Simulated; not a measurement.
# C3H4F4O: up Jacob's ladder to CCSD(T)

Aim: compute C3H4F4O with functionals from several rungs and with coupled cluster. The yardstick is the atomisation energy at the CCSD(T) limit.

Computed with an electronic-structure code, Gaussian basis. Level: functionals in def2-TZVPP, the program's frozen cores in correlated methods.

Levels to be run: LDA (SPW92), PBE-D4, revPBE-D4, BLYP-D4, r2SCAN-D4, B97M-V, PBE0-D4, B3LYP-D4, r2SCANh-D4, r2SCAN0-D4, HSE06-D4, BHLYP-D4, CAM-B3LYP-D4, LC-ωPBE, ωB97X-V, ωB97M-V, B2PLYP, PBE-QIDH; CCSD(T)/def2-SVP; CCSD(T)/def2-TZVPP; MP2/def2-QZVPP; extrapolation to the limit; RPA on PBE.

## 1. Structure used throughout

The geometry comes from an earlier relaxation with PBE0-D4 in a triple-zeta def2 set; it is a stationary point, not always the lowest conformer.

SMILES `OCC(F)(F)C(F)F`, 12 atoms, charge 0, spin multiplicity 1.

Atoms are counted from 1 here; the program's logs count them from 0.

Bond lengths: O1–C2 1.401 Å, O1–H9 0.962 Å, C2–C3 1.515 Å, C2–H10 1.097 Å, C2–H11 1.090 Å, C3–F4 1.348 Å, C3–F5 1.362 Å, C3–C6 1.530 Å, C6–F7 1.351 Å, C6–F8 1.345 Å, C6–H12 1.093 Å. Angles: C2–O1–H9 108.5°, O1–C2–C3 111.4°, O1–C2–H10 113.0°, O1–C2–H11 107.8°, C3–C2–H10 107.2°, C3–C2–H11 108.8°, H10–C2–H11 108.5°, C2–C3–F4 109.5°, C2–C3–F5 108.9°, C2–C3–C6 113.9°, F4–C3–F5 107.7°, F4–C3–C6 109.5°, F5–C3–C6 107.0°, C3–C6–F7 108.7°, C3–C6–F8 109.8°, C3–C6–H12 111.2°, F7–C6–F8 108.4°, F7–C6–H12 109.2° and more.

## 2. LDA

This LDA is Slater exchange with PW92 correlation.

The input, in.yaml:

```yaml
crystal:
  periodic: [false, false, false]
  atoms:
    - {symbol: O, position_ang: [0.219775, 1.743393, -0.682621]}
    - {symbol: C, position_ang: [0.950085, 0.567733, -0.464877]}
    - {symbol: C, position_ang: [0.229889, -0.361342, 0.491361]}
    - {symbol: F, position_ang: [0.993913, -1.447053, 0.725651]}
    - {symbol: F, position_ang: [0.046895, 0.281305, 1.678675]}
    - {symbol: C, position_ang: [-1.151019, -0.804376, 0.004653]}
    - {symbol: F, position_ang: [-1.007236, -1.468263, -1.162841]}
    - {symbol: F, position_ang: [-1.703845, -1.639126, 0.902309]}
    - {symbol: H, position_ang: [0.219151, 2.256348, 0.130705]}
    - {symbol: H, position_ang: [1.947371, 0.752838, -0.047815]}
    - {symbol: H, position_ang: [1.064209, 0.064335, -1.425403]}
    - {symbol: H, position_ang: [-1.809189, 0.054207, -0.149808]}
basis:
  gaussian: {orbitals: def2-TZVPP}
hamiltonian: {xc: lda}
output: {orbitals: {seedname: orbitals}}
```

Launch:

```bash
$ dft run in.yaml --threads 2 --pin off --events-out ev --progress --plain --max-ram 22528MiB --backend cuda --devices 0, --max-vram 18GiB
```

Further steps of the session: PBE-D4 (GGA); revPBE-D4 (GGA); BLYP-D4 (GGA); r2SCAN-D4 (meta-GGA); B97M-V (meta-GGA); B3LYP-D4 (hybrid); r2SCANh-D4 (hybrid); r2SCAN0-D4 (hybrid); HSE06-D4 (hybrid); BHLYP-D4 (hybrid); CAM-B3LYP-D4 (range-separated); LC-ωPBE (range-separated); ωB97X-V (range-separated); ωB97M-V (range-separated); B2PLYP (double hybrid); PBE-QIDH (double hybrid); CCSD(T) in def2-SVP; CCSD(T) in def2-TZVPP; MP2 in def2-QZVPP; RPA on PBE orbitals.

**Question.** What will the summary of the whole plan be? Wanted: atomisation energy, CCSD(T)/CBS; farthest beyond LDA; mean size of error, GGA; mean size of error, meta-GGA; mean size of error, hybrid; mean size of error, range-separated; mean size of error, double hybrid; gap, smallest and largest; T1 diagnostic.

As calculated:

| quantity | value |
| --- | --- |
| atomisation energy, CCSD(T)/CBS | 4819.9 kJ/mol |
| functionals within 24.1 kJ/mol (0.5 %) | revPBE-D4, BLYP-D4, B97M-V, ωB97X-V, ωB97M-V |
| farthest beyond LDA | BHLYP-D4 (-259.0 kJ/mol) |
| mean size of error, GGA | 71.3 kJ/mol |
| mean size of error, meta-GGA | 18.3 kJ/mol |
| mean size of error, hybrid | 80.4 kJ/mol |
| mean size of error, range-separated | 26.0 kJ/mol |
| mean size of error, double hybrid | 47.3 kJ/mol |
| gap, smallest and largest | 6.75 eV (BLYP-D4), 14.51 eV (LC-ωPBE) |
| T1 diagnostic | 0.0116 |
| triples share of the correlation energy | 3.3 % |

**Reading.** The LDA atomisation energy is off by 968.7 kJ/mol (20 %): it overbinds. PBE-D4 misses by +192.6 kJ/mol. Double hybrids carry the basis error of their MP2 part in triple zeta, and no dispersion term here, so their miss is partly the set-up's. Taken by rung, meta-GGA functionals do best (18.3 kJ/mol on average) and hybrid ones worst beyond LDA (80.4 kJ/mol). The gap between the best rungs is small, so their order is not settled. The mean of the hybrids holds BHLYP, with half exact exchange. The reference freezes the cores and leaves out relativity and excitations past (T), so misses under about 24.1 kJ/mol can't be ranked. Hartree-Fock recovers 69 % of the binding; the rest is correlation. CCSD(T) in def2-SVP is off by -235.8 kJ/mol, more than most functionals: a good method in a small basis is no reference. The gap grows from 6.8 to 14.5 eV across the functionals, mostly with the share of exact exchange. Against the measured enthalpy of formation, CCSD(T)/CBS is off by -13.1 kJ/mol and PBE-D4 by -205.7 kJ/mol. Left out at every level are anharmonicity, which would lower the calculated values a little, and the spin-orbit lowering of the O, C, F atoms, which would raise them a little; core-valence correlation, missing in the reference, would lower it.

**Sources of the measured values.**

CRC Handbook of Chemistry and Physics reports, for the gas of C3H4F4O at 298.15 K: enthalpy of formation -1061.3 kJ/mol.

Cost: 23 of the runs behind this (inputs of 12 atoms) took 2.1 s to 2 min of wall time each (median 3.2 s), on one NVIDIA H100 GPU, with 2 threads of AMD EPYC 7R13. Among them: r2SCAN0-D4/def2-TZVPP single point, 2.4 s; wB97X-V/def2-TZVPP single point, 3 s; CAM-B3LYP-D4/def2-TZVPP single point, 3.3 s; LC-wPBE/def2-TZVPP single point, 3.6 s; B97M-V/def2-TZVPP single point, 4.7 s; PBE0-D4/def2-TZVP vibrational analysis, 2 min. Each time covers all that its run computed. The hosts and some GPUs were shared, and the program was a development build.
